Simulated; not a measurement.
# Na2AlAgCl6: normal modes

The task, for Na2AlAgCl6: relax the cell and get the zone-centre phonons.

Method: DFT PBEsol, scalar-relativistic, plane waves, PAW.

### 1 The system as given

It takes space group Fm-3m (No. 225, cubic). The conventional cell has a = 10.045 Å, b = 10.045 Å, c = 10.045 Å, α = 90.00°, β = 90.00°, γ = 90.00°. Na (site symmetry -43m) has 12 Cl at 3.56 Å as nearest neighbours. Al (site symmetry m-3m) has 6 Cl at 2.34 Å as nearest neighbours. Ag (site symmetry m-3m) has 6 Cl at 2.69 Å as nearest neighbours. Cl (site symmetry 4mm) is surrounded by 1 Al at 2.34 Å and 1 Ag at 2.69 Å.

As a file:

```
Na Al Ag Cl
1.0
     0.00000    5.02259    5.02259
     5.02259    0.00000    5.02259
     5.02259    5.02259    0.00000
Na Al Ag Cl
2 1 1 6
Direct
  0.75000 0.75000 0.75000
  0.25000 0.25000 0.25000
  0.00000 0.00000 0.00000
  0.50000 0.50000 0.50000
  0.76738 0.23262 0.23262
  0.23262 0.23262 0.76738
  0.23262 0.76738 0.76738
  0.23262 0.76738 0.23262
  0.76738 0.23262 0.76738
  0.76738 0.76738 0.23262
```

Source of the structure: the Materials Project (structure only).

### 2 Probe: one point at the start

input.yaml

```yaml
crystal:
  lattice:
    - [0.0, 5.022591, 5.022591]
    - [5.022591, 0.0, 5.022591]
    - [5.022591, 5.022591, 0.0]
  atoms:
    - { symbol: Na, position: [0.75, 0.75, 0.75] }
    - { symbol: Na, position: [0.25, 0.25, 0.25] }
    - { symbol: Al, position: [0.0, 0.0, 0.0] }
    - { symbol: Ag, position: [0.5, 0.5, 0.5] }
    - { symbol: Cl, position: [0.767377, 0.232623, 0.232623] }
    - { symbol: Cl, position: [0.232623, 0.232623, 0.767377] }
    - { symbol: Cl, position: [0.232623, 0.767377, 0.767377] }
    - { symbol: Cl, position: [0.232623, 0.767377, 0.232623] }
    - { symbol: Cl, position: [0.767377, 0.232623, 0.767377] }
    - { symbol: Cl, position: [0.767377, 0.767377, 0.232623] }
basis:
  ecutwfc: 420
kpoints:
  mp_grid: { grid: [4, 4, 4] }
hamiltonian:
  xc: pbesol
scf:
  occupations: { method: gaussian, width: 0.1 }
output:
  forces: true
  stress: true
  eigenvalues: true
```

Command:

```bash
> dft run input.yaml --threads 2 --pin off --max-ram 5120MiB --backend cpu --events-out ev --progress --plain --runs-dir out
```

Log, shortened:

```text
Warning: RAYON_NUM_THREADS=2 ignored (pool sized by the plan → 2); use --threads N
[...]
Pseudopotentials: kind: paw
Pseudopotential: Na, paw, valence charge 9, recommended cutoff 420 eV (normal), Na.paw
Pseudopotential: Al, paw, valence charge 3, recommended cutoff 420 eV (normal), Al.paw
Pseudopotential: Ag, paw, valence charge 19, recommended cutoff 420 eV (normal), Ag.paw
Pseudopotential: Cl, paw, valence charge 7, recommended cutoff 420 eV (normal), Cl.paw
Functional definition: PBEsol
[...]
Crystal: 10 atoms, lattice volume = 253.404 Å³
Basis set: ecut = 420 eV, 4957 PW (Γ), exchange–correlation on 96×96×96 points (8 copies of the dense FFT grid, shifted against one another)
[...]
E sigma→0 (E₀):  -17376.295739 eV
Fermi energy:    3.539077 eV
[...]
--- Forces (eV/Å), atoms counted from 1 ---
  atom   1  Na     0.00000000     0.00000000    -0.00000000
  atom   2  Na     0.00000000    -0.00000000     0.00000000
  atom   3  Al    -0.00000000     0.00000000     0.00000000
  atom   4  Ag     0.00000000     0.00000000     0.00000000
  atom   5  Cl     0.06113540    -0.00000000    -0.00000000
  atom   6  Cl    -0.00000000     0.00000000     0.06113540
  atom   7  Cl    -0.06113540     0.00000000     0.00000000
  atom   8  Cl    -0.00000000     0.06113540     0.00000000
[...]
--- Stress (GPa, compression-positive) ---
       -1.696945       0.000000       0.000000
       -0.000000      -1.696945      -0.000000
       -0.000000       0.000000      -1.696945
  P = ⅓ Tr σ = -1.6969 GPa (-16.969 kbar)
--- Band table (eV; the first three rows and the last of 8) ---
[...]
```

Run time: 16 s. Hardware: 2 threads of Intel Xeon at 2.50GHz (Skylake/Cascade Lake), shared host; peak memory 0.56 GiB.

Read-out: pressure -1.7 GPa, largest force 0.06 eV/Å, gap on this mesh 2.07 eV. By this gap the next run takes a mesh of 6×6×6 and a smearing of 0.02 eV.

(Part 1 of 3 ends here.)
